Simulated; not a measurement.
# WS2: interstitial N, part 2 of 4

Aim: put interstitial N into a supercell of WS2 (P-6m2 host), relax it, and see where its spin, its levels and any extra charge sit.

DFT PBE, scalar-relativistic, plane waves, PAW. The steps go on from the part before.

### 3 Relaxing the defect cell

Atoms within 3.2 Å of the site are nudged at random by about 0.03 Å, and the nearest get small starting moments, so that symmetry and spin can break.

Edit input.yaml of step 2 so:

```diff
@@ -7,3 +7,3 @@
     - { symbol: W, position: [0.666667, 0.416666, 0.0] }
-    - { symbol: W, position: [0.916667, 0.416666, 0.0] }
+    - { symbol: W, position: [0.9177073115, 0.4155765707, 0.0004032827] }
     - { symbol: W, position: [0.916667, 0.166666, 0.0] }
@@ -38,5 +38,5 @@
     - { symbol: S, position: [0.310333, 0.833334, 0.092] }
-    - { symbol: S, position: [0.606333, 0.583334, 0.908] }
-    - { symbol: S, position: [0.856333, 0.583334, 0.908] }
-    - { symbol: S, position: [0.856333, 0.333334, 0.908] }
+    - { symbol: S, position: [0.6058476321, 0.5833711138, 0.909795003], spin: 0.5 }
+    - { symbol: S, position: [0.8560319279, 0.5821096875, 0.9063546712], spin: 0.5 }
+    - { symbol: S, position: [0.8513986114, 0.3338418947, 0.9086118524], spin: 0.5 }
     - { symbol: S, position: [0.106333, 0.083334, 0.908] }
@@ -54,2 +54,5 @@
     - { symbol: S, position: [0.106333, 0.833334, 0.908] }
+    - { symbol: "N", position: [0.8335249276, 0.5004398106, 0.8351390509], spin: 0.5 }
+magnetization:
+  spin_polarized: true
 basis:
@@ -67,5 +70,10 @@
   stress: false
-  eigenvalues: true
+  eigenvalues: false
   bader: false
-  write_density: true
+  write_density: false
   volumetric_format: npy
+  populations: true
+relax:
+  adjacent_minimum: "off"
+  max_steps: 30
+  f_tol: 0.05
```

Run with:

```console
dft run input.yaml --threads 4 --pin off --max-ram 10240MiB --backend cpu --events-out ev --progress --plain --runs-dir out
```

The program printed:

```text
settings of this run that can trade accuracy for cost: output.eigenvalues: false. Do not mix this run's numbers with those of runs without the same settings; the input reference describes each key
Warning: RAYON_NUM_THREADS=4 ignored (pool sized by the plan → 4); use --threads N
Engine: dft, aarch64-unknown-linux-gnu
Pseudopotentials: kind: paw
Pseudopotential: W, paw, valence charge 14, recommended cutoff 420 eV (normal), W.paw
Pseudopotential: S, paw, valence charge 6, recommended cutoff 420 eV (normal), S.paw
Pseudopotential: N, paw, valence charge 5, recommended cutoff 420 eV (normal), N.paw
Functional definition: PBE
  parameter kappa = 0.804
  parameter beta = 0.06672455060314922
  exchange = pbe_x(kappa = kappa, mu = beta*pi^2/3)
  correlation = pbe_c(beta = beta)
Crystal: 49 atoms, lattice volume = 2380.396 Å³
Basis set: ecut = 420 eV, 46563 PW (Γ), exchange–correlation on 180×180×240 points (8 copies of the dense FFT grid, shifted against one another)
Bands: 261, of which v1, the nominal top of the filled ones, is band 211 counted from 1 (210 counted from 0)
Symmetry: 1 space group operations
Space group: P1 (ITA 1), of the structure as read, at distance tolerance 1.3e-4 Å
Magnetic group: BNS 1.1 (UNI 1), of the structure as read, at distance tolerance 1.3e-4 Å
k-points: 1
Non-local potential: W, projectors of the file, l = 0: 3, l = 1: 2, l = 2: 2, l = 3: 1
Non-local potential: S, projectors of the file, l = 0: 2, l = 1: 2, l = 2: 2
Non-local potential: N, projectors of the file, l = 0: 2, l = 1: 2, l = 2: 1
PAW form: soft (Blöchl's): semilocal exchange-correlation on the pseudo side does not see the compensation charge
PAW one-centre angular grid: W, 590 points (default); XC on 64 Gauss nodes
PAW one-centre angular grid: S, 110 points (default); XC on 64 Gauss nodes
PAW one-centre angular grid: N, 110 points (default); XC on 64 Gauss nodes
Initial density: superposition of atomic densities (neutral atoms: chi_scale 0, normalization atom)
Starting moments: Σ|m| = 2 μB on 4 of 49 sites
Initial wavefunctions: pseudopotential atomic-orbital guess
Functional: x = pbe(κ = 0.804, μ = 0.2195149727645171), c = pbe(β = 0.06672455060314922)
SCF iter   1: F=—  HF=-195445.569885 eV  |F-HF|=—  |Δ(HF+E_count)|=         —  Δρ=1.52e-2 (↑1.52e-2 ↓1.50e-2)  dr2=2.22e1  dr2_m=3.10e-1  M=1.000 μB ∫|m|=1.277 μB  β_m=0.30  ethr=3.10e-3  ⟨swp⟩=7.0  Hψ=2429  notcnv=0
Mixer restart at iter 1: flushing history
preconditioner: auto → Resta (q_TF=auto, 2.044 Å⁻¹)  ε∞=3.2  [insulator: Δε(μ)=0.367 eV  Ē_g=8.700 eV  σ=0.050 eV  W_gap=1.00  n_scr=334 (ndim 8)  ℏωp=13.0 eV  f_vac=0.597  D(μ)=0.00/eV (n_scr^D=0)  ε∞_Penn≈3.2  vacuum switching on, ρ_ref=5.5e-3 e/Å³]
spin=Collinear: Resta preconditioning applied to the charge; magnetization (m = ρ↑ − ρ↓) channel mixes plain (no charge-response kernel on spin).
SCF iter   2: F=—  HF=-195442.614341 eV  |F-HF|=—  |Δ(HF+E_count)|=    2.96e0  Δρ=9.43e-3 (↑9.39e-3 ↓9.43e-3)  dr2=8.10e0  dr2_m=1.66e-1  M=1.000 μB ∫|m|=1.243 μB  β_m=0.48  ethr=3.10e-3  ⟨swp⟩=4.0  Hψ=919  notcnv=0  defer=82
SCF iter   3: F=—  HF=-195442.057441 eV  |F-HF|=—  |Δ(HF+E_count)|=   5.57e-1  Δρ=3.88e-3 (↑3.71e-3 ↓3.88e-3)  dr2=1.45e0  dr2_m=2.93e-2  M=1.000 μB ∫|m|=1.213 μB  β_m=0.49  ethr=1.93e-3  ⟨swp⟩=3.0  Hψ=821  notcnv=0  defer=82
SCF iter   4: F=—  HF=-195442.104447 eV  |F-HF|=—  |Δ(HF+E_count)|=   4.70e-2  Δρ=1.70e-3 (↑1.49e-3 ↓1.70e-3)  dr2=4.02e-1  dr2_m=6.63e-3  M=1.000 μB ∫|m|=1.220 μB  β_m=0.52  ethr=3.45e-4  ⟨swp⟩=3.0  Hψ=1017  notcnv=0  defer=86
SCF iter   5: F=—  HF=-195442.115643 eV  |F-HF|=—  |Δ(HF+E_count)|=   1.12e-2  Δρ=8.76e-4 (↑8.76e-4 ↓8.41e-4)  dr2=1.68e-1  dr2_m=2.72e-3  M=1.000 μB ∫|m|=1.225 μB  β_m=0.50  ethr=9.55e-5  ⟨swp⟩=3.0  Hψ=797  notcnv=0  defer=86
SCF iter   6: F=—  HF=-195442.108063 eV  |F-HF|=—  |Δ(HF+E_count)|=         —  Δρ=3.45e-4 (↑3.45e-4 ↓3.34e-4)  dr2=1.25e-2  dr2_m=1.27e-3  M=1.000 μB ∫|m|=1.247 μB  β_m=0.50  ethr=3.99e-5  ⟨swp⟩=2.0  Hψ=630  notcnv=0  defer=86
SCF iter   7: F=—  HF=-195442.108783 eV  |F-HF|=—  |Δ(HF+E_count)|=   7.20e-4  Δρ=2.30e-4 (↑2.04e-4 ↓2.30e-4)  dr2=3.70e-3  dr2_m=6.29e-4  M=1.000 μB ∫|m|=1.261 μB  β_m=0.56  ethr=2.96e-6  ⟨swp⟩=2.0  Hψ=815  notcnv=0  defer=86
SCF iter   8: F=—  HF=-195442.109126 eV  |F-HF|=—  |Δ(HF+E_count)|=   3.43e-4  Δρ=1.80e-4 (↑1.39e-4 ↓1.80e-4)  dr2=2.02e-3  dr2_m=3.74e-4  M=1.000 μB ∫|m|=1.272 μB  β_m=0.67  ethr=8.78e-7  ⟨swp⟩=2.0  Hψ=815  notcnv=0  defer=86
SCF iter   9: F=—  HF=-195442.109593 eV  |F-HF|=—  |Δ(HF+E_count)|=   4.67e-4  Δρ=1.18e-4 (↑9.67e-5 ↓1.18e-4)  dr2=1.32e-3  dr2_m=1.86e-4  M=1.000 μB ∫|m|=1.290 μB  β_m=0.60  ethr=4.80e-7  ⟨swp⟩=3.0  Hψ=817  notcnv=0  defer=86
SCF iter  10: F=—  HF=-195442.109578 eV  |F-HF|=—  |Δ(HF+E_count)|=   1.44e-5  Δρ=7.23e-5 (↑6.47e-5 ↓7.23e-5)  dr2=1.03e-4  dr2_m=9.17e-5  M=1.000 μB ∫|m|=1.300 μB  β_m=0.77  ethr=3.12e-7  ⟨swp⟩=2.0  Hψ=815  notcnv=0  defer=86
SCF iter  11: F=—  HF=-195442.109658 eV  |F-HF|=—  |Δ(HF+E_count)|=   7.95e-5  Δρ=5.08e-5 (↑4.29e-5 ↓5.08e-5)  dr2=4.20e-5  dr2_m=4.32e-5  M=1.000 μB ∫|m|=1.310 μB  β_m=0.89  ethr=2.44e-8  ⟨swp⟩=3.5  Hψ=1205  notcnv=0  defer=86
SCF iter  12: F=—  HF=-195442.109741 eV  |F-HF|=—  |Δ(HF+E_count)|=   8.35e-5  Δρ=4.57e-5 (↑3.59e-5 ↓4.57e-5)  dr2=2.69e-4  dr2_m=1.86e-5  M=1.000 μB ∫|m|=1.320 μB  β_m=0.62  ethr=9.97e-9  ⟨swp⟩=4.0  Hψ=1238  notcnv=0  defer=86  recentre
SCF iter  13: F=—  HF=-195442.109729 eV  |F-HF|=—  |Δ(HF+E_count)|=   1.25e-5  Δρ=2.91e-5 (↑2.28e-5 ↓2.91e-5)  dr2=6.55e-5  dr2_m=1.05e-5  M=1.000 μB ∫|m|=1.324 μB  β_m=0.59  ethr=9.97e-9  ⟨swp⟩=3.0  Hψ=942  notcnv=0  defer=86
SCF iter  14: F=-195442.109734 eV  HF=-195442.109736 eV  |F-HF|=2.17e-6  |Δ(HF+E_count)|=   7.20e-6  Δρ=7.68e-6 (↑7.06e-6 ↓7.68e-6)  dr2=4.77e-6  dr2_m=4.30e-7  M=1.000 μB ∫|m|=1.333 μB  ethr=9.97e-9  ⟨swp⟩=2.5  Hψ=2156  notcnv=0
SCF 1 converged in 14 iterations: F = -195442.109734 eV  dr2 = 4.77e-6
relax step   1: F+E_penalty+E_count = -195442.10973372 eV  Δ(F+E_penalty+E_count) = +0.000e0 eV  max|allowed force component| = 2.691e0 eV/Å  Δτ_max = 0.0000 Å  (14 SCF iters, dr2 threshold 6.25e-5 eV, accepted)
[... 18 lines left out ...]
relax step   2: F+E_penalty+E_count = -195442.65383265 eV  Δ(F+E_penalty+E_count) = -5.441e-1 eV  max|allowed force component| = 2.331e0 eV/Å  Δτ_max = 0.1949 Å  (9 SCF iters, dr2 threshold 1.00e-4 eV, accepted)
[... 27 lines left out ...]
relax step   4: F+E_penalty+E_count = -195443.26936648 eV  Δ(F+E_penalty+E_count) = -3.421e-1 eV  max|allowed force component| = 2.012e0 eV/Å  Δτ_max = 0.1948 Å  (9 SCF iters, dr2 threshold 1.00e-4 eV, accepted)
[... 30 lines left out ...]
relax step   6: F+E_penalty+E_count = -195443.71821450 eV  Δ(F+E_penalty+E_count) = -1.345e-1 eV  max|allowed force component| = 6.201e-1 eV/Å  Δτ_max = 0.2000 Å  (10 SCF iters, dr2 threshold 1.00e-4 eV, accepted)
[... 32 lines left out ...]
relax step   8: F+E_penalty+E_count = -195443.83973414 eV  Δ(F+E_penalty+E_count) = -3.433e-2 eV  max|allowed force component| = 4.127e-1 eV/Å  Δτ_max = 0.1951 Å  (12 SCF iters, dr2 threshold 9.50e-6 eV, accepted)
[... 35 lines left out ...]
relax step  10: F+E_penalty+E_count = -195443.84588149 eV  Δ(F+E_penalty+E_count) = -5.708e-3 eV  max|allowed force component| = 6.306e-2 eV/Å  Δτ_max = 0.0252 Å  (9 SCF iters, dr2 threshold 2.39e-5 eV, accepted)
[... 15 lines left out ...]
relax step  11: F+E_penalty+E_count = -195443.84614410 eV  Δ(F+E_penalty+E_count) = -2.626e-4 eV  max|allowed force component| = 3.518e-2 eV/Å  Δτ_max = 0.0077 Å  (11 SCF iters, accepted)
SCF converged after 11 iterations
Magnetization: 1.0000 μB (211.0000 up, 210.0000 down)
Absolute magnetization: 1.1990 μB (∫|ρ↑−ρ↓|, with the PAW one-centre terms)
Spin contamination: 0.0083 ħ² per cell (⟨S²⟩ above its minimum at these occupations)
Per-site moments (μB) at R_I (Å): [(0.000631675638093086, 0.996568771935845), (0.11958755888587755, 0.994281823865554), (-0.0006073511347433496, 0.9959688402169616), (0.0006822517578674699, 0.9965612752380922), (-0.0001427608215993086, 0.996059712736299), (0.011228554538391342, 0.9966770974560223), (-0.0003159811289208188, 0.996040545837984), (-2.596914585148922e-6, 0.9961159447387506), (0.002803198069007971, 0.9930648986728308), (0.011028092122630154, 0.9926817506169482), (-0.0003611057373030033, 0.9966679586100979), (0.0073218413544616735, 0.9964922754397795), (-0.00044546319373263524, 0.9960216588583006), (0.0016891591500130315, 0.9966674053298993), (0.001061433708807002, 0.9967181048565575), (-9.98737146492152e-5, 0.9961390698477953), (-0.002835789475738385, 0.99745791210337), (0.008537100156892049, 0.9926817506169482), (0.00612620380339699, 0.9961446686738062), (-3.287077741575278e-6, 0.9960216588583006), (-0.0003476602131779476, 0.9966770974560223), (-4.0215676005636065e-5, 0.9959688402169616), (0.0003977585246082756, 0.9973832412265965), (0.0005926069468797372, 0.9969379920660641), (0.00036428830520864996, 0.9967497783331969), (0.0005048695613954625, 0.9969352271715952), (5.1391840068303186e-5, 0.9961159447387506), (0.007879004134621701, 0.9930648986728308), (-0.0004578675620787406, 0.9968200795804002), (-0.0004596073780908092, 0.99680579383466), (0.005222105015565517, 0.9968156241756329), (0.0005063835593998534, 0.9970653415676151), (0.003529791551492326, 0.9932255777689583), (-8.197557229666934e-5, 0.6371894504439995), (0.0009911428330461568, 0.9951279899760317), (0.000418983392744048, 0.9970798512094309), (0.0004559088795113728, 0.9966674053298993), (-0.00028702540359339725, 0.9971337171976913), (0.0003070112503262331, 0.9967578200016377), (7.849319003261658e-5, 0.9965612752380922), (0.0005996385124117921, 0.9963797867717308), (0.00030982748354635805, 0.9963576919657302), (0.0035296920244756013, 0.9927783539083684), (0.0011777968660808835, 0.9964922754397795), (0.0011991122938377614, 0.994281823865554), (-0.00015658378330862734, 0.9970070993127302), (-0.00015874392833602842, 0.9969597525498743), (0.00012652038186552935, 0.9966986788133102), (0.3675895853756068, 0.6371894504439995)]
Free energy (F): -195443.846144 eV
Harris-Foulkes:  -195443.846144 eV  (|F-HF|=8.91e-9)
Internal energy: -195443.846144 eV  (E = F + TS)
E sigma→0 (E₀):  -195443.846144 eV
Entropy (-TS):   -0.000000 eV (-0.000 meV/atom)
Fermi energy:    0.722048 eV
--- Per-component energies (eV) ---
  E_band       = -7515.706147
  E_kinetic    = 10772.317796
  E_local      = -199426.039825  (includes V_loc(G=0)·N_el)
  E_nonlocal   = 963.717259
  E_hartree    = 94529.649670
  E_xc         = -7446.273512
  E_vxc        = -6705.447261  (∫ρ·V_xc dr)
  E_paw        = -156336.176110  (= ΣΔE_a)
  E_vpaw       = -2179.560787  (= ΣTr[D̂ρ^β])
  E_aug_tail   = -0.000878  (compensation charges beyond the density's cutoff)
  E_ewald      = 61498.959457
  E_smearing   = -0.000000  (= −TS)
  E_closure    = 0.000000  (closes the sum)
  Σ components = -195443.846144   (vs F -195443.846144, Δ=0.00e0)
--- Forces (eV/Å), atoms counted from 1 ---
  atom   1  W      0.00294706     0.00261850     0.00045593
  atom   2  W     -0.01041885    -0.00935184    -0.00564872
  atom   3  W     -0.00151793     0.00144066     0.00056261
  atom   4  W     -0.00131003     0.00051360     0.00005876
  atom   5  W     -0.00111297    -0.00094337    -0.00005494
  atom   6  W      0.00263200     0.00104197    -0.00089950
  atom   7  W      0.00023347     0.00222750     0.00031167
  atom   8  W     -0.00086656    -0.00214108     0.00037942
  atom   9  W     -0.01080341    -0.00027858     0.00216520
  atom  10  W      0.00037242    -0.00287834     0.00021452
  atom  11  W      0.00131236     0.00061153     0.00039125
  atom  12  W      0.00143436    -0.00163464     0.00039590
  atom  13  W     -0.00121990     0.00152938    -0.00024312
  atom  14  W      0.00126997    -0.00170046    -0.00044894
  atom  15  W      0.00168318     0.00007731     0.00019062
  atom  16  W      0.00082335     0.00208424     0.00000136
  atom  17  S     -0.00252753     0.00000629     0.00146522
  atom  18  S     -0.00187884     0.00331309    -0.00183495
  atom  19  S     -0.00069903     0.00100700     0.00306331
  atom  20  S     -0.00076849    -0.00062491     0.00027305
  atom  21  S      0.00044215    -0.00137675    -0.00065131
  atom  22  S      0.00198946     0.00014287     0.00020981
  atom  23  S      0.00029141     0.00031172     0.00128116
  atom  24  S     -0.00161533    -0.00190233    -0.00090686
  atom  25  S     -0.00023716    -0.00090644    -0.00252568
  atom  26  S      0.00120670     0.00182796    -0.00108851
  atom  27  S      0.00075878     0.00165651    -0.00074969
  atom  28  S      0.00045031    -0.00020954     0.00040657
  atom  29  S      0.00040478     0.00016949     0.00001787
  atom  30  S      0.00118298    -0.00094550     0.00011847
  atom  31  S      0.00161262     0.00086616     0.00398948
  atom  32  S     -0.00050884     0.00077016     0.00095147
  atom  33  S      0.00023742    -0.00222389    -0.00034988
  atom  34  S      0.00728385     0.00576002     0.03517537
  atom  35  S      0.00433223     0.00010625     0.00089978
  atom  36  S     -0.00271763     0.00064679     0.00062480
  atom  37  S      0.00009751     0.00087936     0.00082967
  atom  38  S      0.00025340     0.00036874     0.00009097
  atom  39  S     -0.00190202     0.00034139    -0.00165303
  atom  40  S     -0.00202599    -0.00061688    -0.00043794
  atom  41  S      0.00205039    -0.00270112    -0.00063146
  atom  42  S      0.00174303     0.00187824    -0.00213272
  atom  43  S      0.00265935     0.00191498    -0.00115277
  atom  44  S      0.00002208    -0.00149563    -0.00016253
  atom  45  S      0.00239802     0.00127580     0.00048727
  atom  46  S      0.00218753     0.00027763    -0.00057039
  atom  47  S     -0.00056037    -0.00220080     0.00015022
  atom  48  S     -0.00157246     0.00061966    -0.00210385
  atom  49  N     -0.00002930    -0.00214265    -0.03093949
  max |Σ_I F_I| component: 2.45e-5 eV/Å
--- Relaxed structure (11 steps of the walk, 11 accepted, 0 SCFs on fresh bases) ---
  F+E_penalty+E_count = -195443.84614410 eV   max|allowed force component| = 3.518e-2 eV/Å
  atoms:
    - { symbol: W, position: [0.6654347071162577, 0.4155039389450621, 0.00036517907921774823] }
    - { symbol: W, position: [0.9170254829776439, 0.41273708774332774, -1.758118865837176e-5] }
    - { symbol: W, position: [0.915314160254283, 0.1652351488576872, 0.00030131629898307185] }
    - { symbol: W, position: [0.16555974507429952, 0.9150836144362573, 0.00043956746184059845] }
    - { symbol: W, position: [0.4154961850265913, 0.9151624536714111, 0.0005386326101206805] }
    - { symbol: W, position: [0.6656824226812418, 0.9149075847936248, 0.0001926781187036679] }
    - { symbol: W, position: [0.9155157577296381, 0.9151659472314619, 0.0004353072993286101] }
    - { symbol: W, position: [0.4158025014851437, 0.6647807029807341, 0.0004721138957922944] }
    - { symbol: W, position: [0.661875446705435, 0.665662416268727, 0.0014544140739778685] }
    - { symbol: W, position: [0.9183248754430153, 0.6654253386209699, 0.001255209474505761] }
    - { symbol: W, position: [0.1652875824053983, 0.41548791543650776, 0.0003320203112967428] }
    - { symbol: W, position: [0.4156899600505269, 0.41500623681856963, 0.00011010946141171001] }
    - { symbol: W, position: [0.16570135920811654, 0.1652776863013748, 0.00030478414396723646] }
    - { symbol: W, position: [0.41567696556183303, 0.16486987276206505, 8.441149329689263e-5] }
    - { symbol: W, position: [0.6658663899814304, 0.1648641008929334, 6.330880637522646e-5] }
    - { symbol: W, position: [0.16562094866065202, 0.6647548785402372, 0.00037594678397092924] }
    - { symbol: S, position: [0.8098215994683514, 0.5813062944588485, 0.09125175240517695] }
    - { symbol: S, position: [0.06051742085932882, 0.5809012199227641, 0.09388970470915847] }
    - { symbol: S, position: [0.05929886357016815, 0.33151374549053425, 0.09320589420084455] }
    - { symbol: S, position: [0.3089898409306074, 0.08190891022894237, 0.09286604252006529] }
    - { symbol: S, position: [0.5592363942700269, 0.08171105843208448, 0.09261272261938618] }
    - { symbol: S, position: [0.8091439606904112, 0.08181775470514563, 0.0928307966017441] }
    - { symbol: S, position: [0.05895974622574304, 0.08203226229882642, 0.09290447610289154] }
    - { symbol: S, position: [0.5584177140978722, 0.8331280697938321, 0.09350043948178668] }
    - { symbol: S, position: [0.808345888823692, 0.8329343235608497, 0.09334843330501104] }
    - { symbol: S, position: [0.059076289940093174, 0.831632697497753, 0.09299145934946622] }
    - { symbol: S, position: [0.30917976351299087, 0.581544545103266, 0.09278587970492341] }
    - { symbol: S, position: [0.5580227237410081, 0.5807919371411943, 0.09399011032190442] }
    - { symbol: S, position: [0.309379704525148, 0.3314888489443353, 0.0926766390617249] }
    - { symbol: S, position: [0.5592382680816431, 0.33144370012901325, 0.0926823516785237] }
    - { symbol: S, position: [0.809086412646366, 0.33151036410027784, 0.09315379721513047] }
    - { symbol: S, position: [0.30909419050997594, 0.8316728345932187, 0.09308035436263688] }
    - { symbol: S, position: [0.6055208598911586, 0.5817252886388465, 0.9075260295804972] }
    - { symbol: S, position: [0.8529472617551488, 0.5853227066388604, 0.9090706599436517] }
    - { symbol: S, position: [0.8552214940319299, 0.33144195181529845, 0.9074737563364033] }
    - { symbol: S, position: [0.10543357152109198, 0.08169150734542857, 0.9077816335343224] }
    - { symbol: S, position: [0.3554464307131965, 0.08145488701083003, 0.9076322010384507] }
    - { symbol: S, position: [0.6055479040611469, 0.08155445410667644, 0.907504564699063] }
    - { symbol: S, position: [0.8557063625407093, 0.0815136454533012, 0.907556616453352] }
    - { symbol: S, position: [0.35531041602570473, 0.831735962693321, 0.9079022594698289] }
    - { symbol: S, position: [0.6050051496087001, 0.8315221103693282, 0.9078244222142482] }
    - { symbol: S, position: [0.8559284318296125, 0.8315540336663152, 0.907755311221166] }
    - { symbol: S, position: [0.10552593669504637, 0.581607863902356, 0.9073943329315185] }
    - { symbol: S, position: [0.35540080834249077, 0.5818484582388415, 0.907760456153111] }
    - { symbol: S, position: [0.10606409138514097, 0.3314568872264593, 0.9074062279705922] }
    - { symbol: S, position: [0.35525870056589326, 0.33177035359278, 0.9076089277692555] }
    - { symbol: S, position: [0.6055990848849939, 0.33180336574576175, 0.9076137515887637] }
    - { symbol: S, position: [0.10549032015087026, 0.8317515065591479, 0.9078253462574996] }
    - { symbol: N, position: [0.8810823142422317, 0.574996603594612, 0.8181890912737694] }
--- Löwdin populations: 49 sites ---
  site symbol       q [e]    m [muB]
     0      W     13.5291    -0.0004
     1      W     13.5640     0.1833
     2      W     13.5281    -0.0007
     3      W     13.5272     0.0009
     4      W     13.5280    -0.0003
     5      W     13.5252     0.0161
     6      W     13.5279    -0.0005
     7      W     13.5295    -0.0003
     8      W     13.5900     0.0038
     9      W     13.5882     0.0165
    10      W     13.5296    -0.0019
    11      W     13.5266     0.0120
    12      W     13.5283    -0.0005
    13      W     13.5289     0.0027
    14      W     13.5291     0.0017
    15      W     13.5296    -0.0004
    16      S      6.1194    -0.0036
    17      S      6.1103     0.0145
    18      S      6.1127     0.0118
    19      S      6.1113    -0.0001
    20      S      6.1126    -0.0006
    21      S      6.1112    -0.0001
    22      S      6.1179    -0.0002
    23      S      6.1222     0.0004
    24      S      6.1223     0.0001
    25      S      6.1164     0.0006
    26      S      6.1114    -0.0001
    27      S      6.1117     0.0132
    28      S      6.1153    -0.0010
    29      S      6.1152    -0.0009
    30      S      6.1142     0.0102
    31      S      6.1166     0.0007
    32      S      6.0969     0.0052
    33      S      5.3220    -0.0350
    34      S      6.1029     0.0031
    35      S      6.1125     0.0004
    36      S      6.1111     0.0009
    37      S      6.1132    -0.0005
    38      S      6.1115     0.0006
    39      S      6.1120     0.0001
    40      S      6.1105     0.0001
    41      S      6.1115    -0.0002
    42      S      6.0967     0.0054
    43      S      6.1096     0.0020
    44      S      6.1016     0.0035
    45      S      6.1132    -0.0005
    46      S      6.1131    -0.0005
    47      S      6.1123     0.0002
    48      N      5.5833     0.7009
  spilling = 0.009539 (of n_electrons = 421.000000)
settings of this run that can trade accuracy for cost: output.eigenvalues: false. Do not mix this run's numbers with those of runs without the same settings; the input reference describes each key
```

Run time: 7.3 min. Hardware: 4 threads of Arm Neoverse V2, shared host; peak memory 3.7 GiB.

| step | energy from step 1 (eV) | largest force component (eV/Å) |
| --- | --- | --- |
| 1 | 0.000 | 2.691 |
| 2 | -0.544 | 2.331 |
| 3 | -0.817 | 2.153 |
| 4 | -1.160 | 2.012 |
| 5 | -1.474 | 0.935 |
| 6 | -1.608 | 0.620 |
| 7 | -1.696 | 0.246 |
| 8 | -1.730 | 0.413 |
| 9 | -1.730 | 0.253 |
| 10 | -1.736 | 0.063 |
| 11 | -1.736 | 0.035 |

[end of part 2 of 4]
